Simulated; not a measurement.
# KSrSbWO6: normal modes, part 3 of 3

The task, for KSrSbWO6: relax the cell and compute the harmonic modes.

DFT PBEsol, scalar-relativistic, plane waves, PAW.

### 6 The undisturbed cell

input.yaml

```yaml
crystal:
  lattice:
    - [0.0, 4.1590518801, 4.1590518801]
    - [4.1590518801, 0.0, 4.1590518801]
    - [4.1590518801, 4.1590518801, 0.0]
  atoms:
    - { symbol: K, position: [0.75, 0.75, 0.75] }
    - { symbol: Sr, position: [0.25, 0.25, 0.25] }
    - { symbol: Sb, position: [0.0, 0.0, 0.0] }
    - { symbol: W, position: [0.5, 0.5, 0.5] }
    - { symbol: O, position: [0.7305179997, 0.2694820003, 0.2694820003] }
    - { symbol: O, position: [0.2694820003, 0.7305179997, 0.7305179997] }
    - { symbol: O, position: [0.7305179997, 0.7305179997, 0.2694820003] }
    - { symbol: O, position: [0.2694820003, 0.2694820003, 0.7305179997] }
    - { symbol: O, position: [0.2694820003, 0.7305179997, 0.2694820003] }
    - { symbol: O, position: [0.7305179997, 0.2694820003, 0.7305179997] }
basis:
  ecutwfc: 420
kpoints:
  mp_grid: { grid: [6, 6, 6] }
hamiltonian:
  xc: pbesol
scf:
  occupations: { method: gaussian, width: 0.05 }
output:
  forces: true
  stress: true
  eigenvalues: true
  write_density: true
  write_potential: true
  elf: true
  volumetric_format: npy
```

Launch:

```console
dft run input.yaml --threads 2 --pin off --max-ram 5120MiB --backend cpu --events-out ev --progress --plain --runs-dir out
```

The program printed:

```text
Warning: RAYON_NUM_THREADS=2 ignored (pool sized by the plan → 2); use --threads N
Engine: dft, aarch64-unknown-linux-gnu
Pseudopotentials: kind: paw
Pseudopotential: K, paw, valence charge 9, recommended cutoff 420 eV (normal), K.paw
Pseudopotential: Sr, paw, valence charge 10, recommended cutoff 420 eV (normal), Sr.paw
Pseudopotential: Sb, paw, valence charge 15, recommended cutoff 420 eV (normal), Sb.paw
Pseudopotential: W, paw, valence charge 14, recommended cutoff 420 eV (normal), W.paw
Pseudopotential: O, paw, valence charge 6, recommended cutoff 420 eV (normal), O.paw
Functional definition: PBEsol
  exchange = pbesol_x
  correlation = pbesol_c
Crystal: 10 atoms, lattice volume = 143.884 Å³
Basis set: ecut = 420 eV, 2741 PW (Γ), exchange–correlation on 80×80×80 points (8 copies of the dense FFT grid, shifted against one another)
Bands: 52, of which v1, the nominal top of the filled ones, is band 42 counted from 1 (41 counted from 0)
Symmetry: 24 space group operations
Space group: F-43m (ITA 216), of the structure as read, at distance tolerance 5.2e-5 Å
k-points: 16 of 216 (time reversal used)
Non-local potential: K, projectors of the file, l = 0: 3, l = 1: 2, l = 2: 2
Non-local potential: Sr, projectors of the file, l = 0: 3, l = 1: 2, l = 2: 2
Non-local potential: Sb, projectors of the file, l = 0: 2, l = 1: 2, l = 2: 2, l = 3: 2
Non-local potential: W, projectors of the file, l = 0: 3, l = 1: 2, l = 2: 2, l = 3: 1
Non-local potential: O, projectors of the file, l = 0: 2, l = 1: 2, l = 2: 1
PAW form: soft (Blöchl's): semilocal exchange-correlation on the pseudo side does not see the compensation charge
PAW frozen core: K, regenerated for the run's functional, and the local potential with it (the file was generated under x = pbe(κ = 0.804, μ = 0.2195149727645171), c = pbe(β = 0.06672455060314922))
PAW frozen core: Sr, regenerated for the run's functional, and the local potential with it (the file was generated under x = pbe(κ = 0.804, μ = 0.2195149727645171), c = pbe(β = 0.06672455060314922))
PAW frozen core: Sb, regenerated for the run's functional, and the local potential with it (the file was generated under x = pbe(κ = 0.804, μ = 0.2195149727645171), c = pbe(β = 0.06672455060314922))
PAW frozen core: W, regenerated for the run's functional, and the local potential with it (the file was generated under x = pbe(κ = 0.804, μ = 0.2195149727645171), c = pbe(β = 0.06672455060314922))
PAW frozen core: O, regenerated for the run's functional, and the local potential with it (the file was generated under x = pbe(κ = 0.804, μ = 0.2195149727645171), c = pbe(β = 0.06672455060314922))
PAW one-centre angular grid: K, 110 points (default); XC on 64 Gauss nodes
PAW one-centre angular grid: Sr, 110 points (default); XC on 64 Gauss nodes
PAW one-centre angular grid: Sb, 590 points (default); XC on 64 Gauss nodes
PAW one-centre angular grid: W, 590 points (default); XC on 64 Gauss nodes
PAW one-centre angular grid: O, 110 points (default); XC on 64 Gauss nodes
Initial density: superposition of atomic densities (neutral atoms: chi_scale 0, normalization atom), corrected by the library's trained network
Initial wavefunctions: pseudopotential atomic-orbital guess
Functional: x = pbesol(κ = 0.804, μ = 0.12345679012345678), c = pbesol(β = 0.046)
SCF iter   1: F=—  HF=-25043.524595 eV  |F-HF|=—  |Δ(HF+E_count)|=         —  Δρ=1.23e-2  dr2=2.09e-1  ethr=1.77e-3  ⟨swp⟩=8.4  Hψ=3917  notcnv=0  defer=3
preconditioner: auto → Resta (q_TF=auto, 2.494 Å⁻¹)  ε∞=4.6  [insulator: Δε(μ)=0.836 eV  Ē_g=12.848 eV  σ=0.050 eV  W_gap=1.00  n_scr=26 (ndim 8)  ℏωp=24.4 eV  f_vac=0.018  D(μ)=0.00/eV (n_scr^D=0)  ε∞_Penn≈4.6]
SCF iter   2: F=—  HF=-25043.470130 eV  |F-HF|=—  |Δ(HF+E_count)|=   5.45e-2  Δρ=3.38e-3  dr2=2.05e-2  ethr=2.48e-4  ⟨swp⟩=2.8  Hψ=1424  notcnv=0  defer=57
SCF iter   3: F=—  HF=-25043.466478 eV  |F-HF|=—  |Δ(HF+E_count)|=   3.65e-3  Δρ=1.58e-3  dr2=3.14e-3  ethr=2.44e-5  ⟨swp⟩=2.1  Hψ=1146  notcnv=0  defer=57
SCF iter   4: F=—  HF=-25043.465919 eV  |F-HF|=—  |Δ(HF+E_count)|=   5.59e-4  Δρ=6.54e-4  dr2=3.71e-4  ethr=3.73e-6  ⟨swp⟩=2.0  Hψ=1086  notcnv=0  defer=57
SCF iter   5: F=—  HF=-25043.465901 eV  |F-HF|=—  |Δ(HF+E_count)|=   1.80e-5  Δρ=1.01e-4  dr2=2.59e-5  ethr=4.42e-7  ⟨swp⟩=2.0  Hψ=1120  notcnv=0  defer=57
SCF iter   6: F=—  HF=-25043.465926 eV  |F-HF|=—  |Δ(HF+E_count)|=   2.51e-5  Δρ=3.68e-5  dr2=2.97e-6  ethr=3.08e-8  ⟨swp⟩=2.1  Hψ=1185  notcnv=0  defer=57
SCF iter   7: F=—  HF=-25043.465925 eV  |F-HF|=—  |Δ(HF+E_count)|=   9.36e-7  Δρ=7.93e-6  dr2=1.39e-7  ethr=3.53e-9  ⟨swp⟩=2.0  Hψ=1257  notcnv=0  defer=57
SCF iter   8: F=-25043.465925 eV  HF=-25043.465925 eV  |F-HF|=4.52e-9  |Δ(HF+E_count)|=   2.17e-8  Δρ=2.40e-6  dr2=1.08e-8  ethr=1.19e-10  ⟨swp⟩=17.1  Hψ=6573  notcnv=0
SCF 1 converged in 8 iterations: F = -25043.465925 eV  dr2 = 1.08e-8
SCF converged after 8 iterations
Free energy (F): -25043.465925 eV
Harris-Foulkes:  -25043.465925 eV  (|F-HF|=4.52e-9)
Internal energy: -25043.465925 eV  (E = F + TS)
E sigma→0 (E₀):  -25043.465925 eV
Fermi energy:    10.638512 eV
--- Per-component energies (eV) ---
  E_band       = -551.112934
  E_kinetic    = 2201.677507
  E_local      = -5889.290245  (includes V_loc(G=0)·N_el)
  E_nonlocal   = 868.495708
  E_hartree    = 2194.085992
  E_xc         = -1146.070792
  E_vxc        = -1222.492433  (∫ρ·V_xc dr)
  E_paw        = -17250.585485  (= ΣΔE_a)
  E_vpaw       = -897.689046  (= ΣTr[D̂ρ^β])
  E_aug_tail   = 0.014489  (compensation charges beyond the density's cutoff)
  E_ewald      = -6022.800708
  E_core_change = 1.007609  (= ΣΔE_core)
  E_smearing   = -0.000000  (= −TS)
  E_closure    = 0.000000  (closes the sum)
  Σ components = -25043.465925   (vs F -25043.465925, Δ=0.00e0)
--- Forces (eV/Å), atoms counted from 1 ---
  atom   1  K     -0.00000000     0.00000000     0.00000000
  atom   2  Sr    -0.00000000     0.00000000    -0.00000000
  atom   3  Sb     0.00000000    -0.00000000    -0.00000000
  atom   4  W     -0.00000000     0.00000000    -0.00000000
  atom   5  O      0.00229247     0.00000000    -0.00000000
  atom   6  O     -0.00229247    -0.00000000    -0.00000000
  atom   7  O      0.00000000    -0.00000000    -0.00229247
  atom   8  O     -0.00000000     0.00000000     0.00229247
  atom   9  O     -0.00000000     0.00229247     0.00000000
  atom  10  O      0.00000000    -0.00229247    -0.00000000
  max |Σ_I F_I| component: 1.53e-17 eV/Å
--- Stress (GPa, compression-positive) ---
       -0.011805       0.000000      -0.000000
        0.000000      -0.011805       0.000000
       -0.000000       0.000000      -0.011805
  P = ⅓ Tr σ = -0.0118 GPa (-0.118 kbar)
--- Band table (eV; the first three rows and the last of 16) ---
  k-point 0: bands = ["-66.1226", "-30.4037", "-30.4037", "-30.4037", "-25.4864", "-19.3715", "-19.3151", "-19.3151", "-19.2872", "-19.2872", "-19.2872", "-9.4823", "-8.3869", "-8.3869", "-7.9550", "-7.9550", "-7.9550", "-7.5183", "-7.5183", "-7.5183", "-3.0584", "-3.0584", "-3.0584", "-0.4519", "3.7994", "3.7994", "4.0178", "4.0178", "4.0178", "4.3356", "4.3356", "4.3356", "6.9982", "6.9982", "6.9982", "7.1602", "7.1602", "7.1602", "8.0532", "8.0532", "8.0532", "8.4611", "11.2836", "11.2836", "11.2836", "13.3652", "13.3652", "13.3652", "13.6114", "13.8500", "13.8500", "16.0303"]
  k-point 1: bands = ["-66.1226", "-30.4038", "-30.4038", "-30.4038", "-25.4862", "-19.3721", "-19.3150", "-19.3150", "-19.2872", "-19.2872", "-19.2861", "-9.4431", "-8.4647", "-8.4647", "-8.1418", "-7.9118", "-7.9118", "-7.4676", "-7.4676", "-7.4015", "-3.0479", "-3.0479", "-3.0204", "-0.2433", "3.3037", "3.3037", "3.8001", "4.0671", "4.0671", "4.1925", "4.9204", "4.9204", "6.6462", "6.8192", "6.8192", "7.0468", "7.1609", "7.1609", "7.9169", "7.9169", "7.9915", "9.0278", "11.2745", "11.3915", "11.3915", "13.3510", "13.3510", "13.3859", "14.0982", "14.0982", "14.1439", "15.8084"]
  k-point 2: bands = ["-66.1226", "-30.4039", "-30.4038", "-30.4038", "-25.4859", "-19.3732", "-19.3149", "-19.3149", "-19.2871", "-19.2871", "-19.2840", "-9.3335", "-8.5806", "-8.5806", "-8.4566", "-7.8646", "-7.8646", "-7.3666", "-7.3666", "-7.2531", "-3.0266", "-3.0266", "-2.9438", "0.2516", "2.8419", "2.8419", "3.1599", "4.1127", "4.1433", "4.1433", "5.6348", "5.6348", "5.9426", "6.4834", "6.4834", "7.1692", "7.1885", "7.1885", "7.6043", "7.6043", "7.8441", "9.8275", "11.1790", "11.5116", "11.5116", "13.3299", "13.3299", "13.7531", "14.6258", "14.6258", "14.8848", "15.6403"]
  k-point 15: bands = ["-66.1226", "-30.4040", "-30.4038", "-30.4038", "-25.4855", "-19.3744", "-19.3154", "-19.3149", "-19.2871", "-19.2870", "-19.2818", "-9.2562", "-8.9409", "-8.4837", "-8.2345", "-8.0450", "-7.9945", "-7.2816", "-7.2095", "-7.1999", "-2.9700", "-2.9560", "-2.9286", "-0.2140", "2.9457", "3.6902", "3.9956", "4.1293", "4.3298", "4.6322", "4.9046", "5.0768", "5.9195", "6.2904", "6.4468", "6.5289", "6.6430", "6.7921", "7.1211", "7.4186", "7.8433", "8.6437", "11.3494", "11.8679", "12.2082", "13.5985", "14.5283", "14.5670", "15.0850", "15.1996", "15.3591", "15.7398"]
```

Wall time 8 s (2 threads of Arm Neoverse V2, shared host); peak memory 0.46 GiB.

The maps below are laid out on this run's own conventional cell (a, b, c = 8.318, 8.318, 8.318 Å).

Density in a lattice plane of the grid's cell (edges 8.32 and 8.32 Å, at 0.000 of the third edge), which holds Sb and W and O.

Values in e/Å³, 12 rows by 12 columns:
```
 2.25  0.57  0.26  1.18  0.64  0.73  2.87  0.73  0.63  1.18  0.26  0.57
 0.71  0.26  0.06  0.06  0.09  0.64  2.87  0.63  0.09  0.06  0.06  0.26
 6.88  1.18  0.06  0.02  0.06  1.18  6.88  1.18  0.06  0.02  0.06  1.18
 2.87  0.64  0.09  0.06  0.06  0.26  0.71  0.26  0.06  0.06  0.09  0.63
 2.87  0.73  0.64  1.18  0.26  0.57  2.25  0.57  0.26  1.18  0.63  0.73
 3.48  2.87  2.87  6.88  0.71  2.25 22.98  2.25  0.71  6.88  2.87  2.87
 2.87  0.73  0.63  1.18  0.26  0.57  2.25  0.57  0.26  1.18  0.64  0.73
 2.87  0.63  0.09  0.06  0.06  0.26  0.71  0.26  0.06  0.06  0.09  0.64
 6.88  1.18  0.06  0.02  0.06  1.18  6.88  1.18  0.06  0.02  0.06  1.18
 0.71  0.26  0.06  0.06  0.09  0.63  2.87  0.64  0.09  0.06  0.06  0.26
 2.25  0.57  0.26  1.18  0.63  0.73  2.87  0.73  0.64  1.18  0.26  0.57
22.98  2.25  0.71  6.88  2.87  2.87  3.48  2.87  2.87  6.88  0.71  2.25
```
Columns run along the first of these edges and rows up along the second, over one cell in 12 and 12 even steps from the bottom left corner. Atoms in the plane (fractional): Sb at (0.00, 0.00), Sb at (0.50, 0.50), W at (0.00, 0.50), W at (0.50, 0.00), O at (0.27, 0.00), O at (0.77, 0.50), O at (0.23, 0.50), O at (0.73, 0.00), O at (0.00, 0.27), O at (0.50, 0.77), O at (0.00, 0.73), O at (0.50, 0.23).

ELF in the same plane.

Ten even steps from '0' (0.00) to '9' (0.80):
```
013359999358785399995331
343227986213531268972234
432102321258885212320123
997300000599699500000379
589610001698589610001698
699500000379997300000599
885212320123432102321258
531268972234343227986213
785399995331013359999358
057494596320002369549475
785399995331013359999358
531268972234343227986213
885212320123432102321258
699500000379997300000599
589610001698589610001698
997300000599699500000379
432102321258885212320123
343227986213531268972234
013359999358785399995331
002369549475057494596320
```
Columns run along the first of these edges and rows up along the second, over one cell in 24 and 20 even steps from the bottom left corner. Atoms in the plane (fractional): Sb at (0.00, 0.00), Sb at (0.50, 0.50), W at (0.00, 0.50), W at (0.50, 0.00), O at (0.27, 0.00), O at (0.77, 0.50), O at (0.23, 0.50), O at (0.73, 0.00), O at (0.00, 0.27), O at (0.50, 0.77), O at (0.00, 0.73), O at (0.50, 0.23).

Both are smooth fields of the valence electrons: close to the nuclei they are not physical.

Maxima of ELF outside the ion cores: 0.84 beside O, off the lines to its neighbours, 0.6 Å from O.

The reference gives a free energy of -25043.4659 eV, pressure -0.01 GPa, largest force 0.002 eV/Å and gap on the mesh 0.83 eV.

### 7 Harmonic modes of this cell

input.yaml, as its differences from that of step 6:

```diff
@@ -25,8 +25,8 @@
 output:
-  forces: true
-  stress: true
   eigenvalues: true
-  write_density: true
-  write_potential: true
-  elf: true
-  volumetric_format: npy
+phonons:
+  method: fd
+  supercell: [1, 1, 1]
+  amplitude: 0.02
+  eigenvectors: true
+  dielectric: false
```

Launch:

```console
dft run input.yaml --threads 2 --pin off --max-ram 5120MiB --backend cpu --events-out ev --progress --plain --runs-dir out
```

The program printed (excerpt; [...] marks lines left out):

```text
Warning: RAYON_NUM_THREADS=2 ignored (pool sized by the plan → 2); use --threads N
[...]
[... 5 set-up lines as earlier in the session ...]
[...]
  Γ frequencies (cm⁻¹): -174.80 -174.80 -174.80 -143.40 -143.40 -143.40 0.00 0.00 0.00 65.85 65.85 65.85 106.23 106.23 106.23 131.63 131.63 131.63 240.09 240.09 240.09 356.02 356.02 356.02 381.69 381.69 381.69 554.97 554.97 831.89
  density of states and harmonic sums: on the 13×13×13 q-mesh, interpolated from the force constants of a 1×1×1 supercell (no non-analytic term)
  largest difference from the sums on the solved wave vectors: F 5.55e-1 eV, S 8.09e-4 and C_V 2.55e-4 eV/K
[...]
```

Wall time 2.5 min (2 threads of Arm Neoverse V2, shared host); peak memory 0.87 GiB.

Wavenumbers in cm⁻¹, from the file of eigenvectors (i: imaginary; no LO–TO term): 1: 175i, 2: 175i, 3: 175i, 4: 143i, 5: 143i, 6: 143i, 7: 0, 8: 0, 9: 0, 10: 66, 11: 66, 12: 66, 13: 106, 14: 106, 15: 106, 16: 132, 17: 132, 18: 132, 19: 240, 20: 240, 21: 240, 22: 356, 23: 356, 24: 356, 25: 382, 26: 382, 27: 382, 28: 555, 29: 555, 30: 832. Three modes near zero are the rigid translations.

### 8 Summary of results

The summary covers parts 1 to 3. Changes of volume or cell count from the first structure of part 1.

```
                                                               quantity                                                                                                 value
                                            relaxed cell (conventional)                             a = 8.318 Å, b = 8.318 Å, c = 8.318 Å, α = 90.00°, β = 90.00°, γ = 90.00°
                                                   space group (0.01 Å)                                                                                       F-43m (No. 216)
                                                                 volume                                                                                         14.39 Å³/atom
formation energy (elements from runs with the same settings, not shown)                                                                                         -2.09 eV/atom
                                                                  modes                                                                              30 from 175i to 832 cm⁻¹
               step 5, run with mp_grid.grid [2, 2, 2] (against step 4)  +31.2 meV/atom; the pressure goes from 0.0 to 0.4 GPa; the gap on the mesh goes from 0.83 to 0.78 eV
```

What this shows: The cell shrank by 4.2 % in volume on relaxing. 6 modes are unstable at this geometry, the strongest at 175i cm⁻¹. Spin-orbit coupling is left out, which matters for the bands of Sb, W.

These are semilocal Kohn-Sham gaps, which aren't the measured quantity. Such gaps usually fall short of the measured ones; spin-orbit coupling, left out here, narrows gaps with Sb, so the two errors partly cancel.
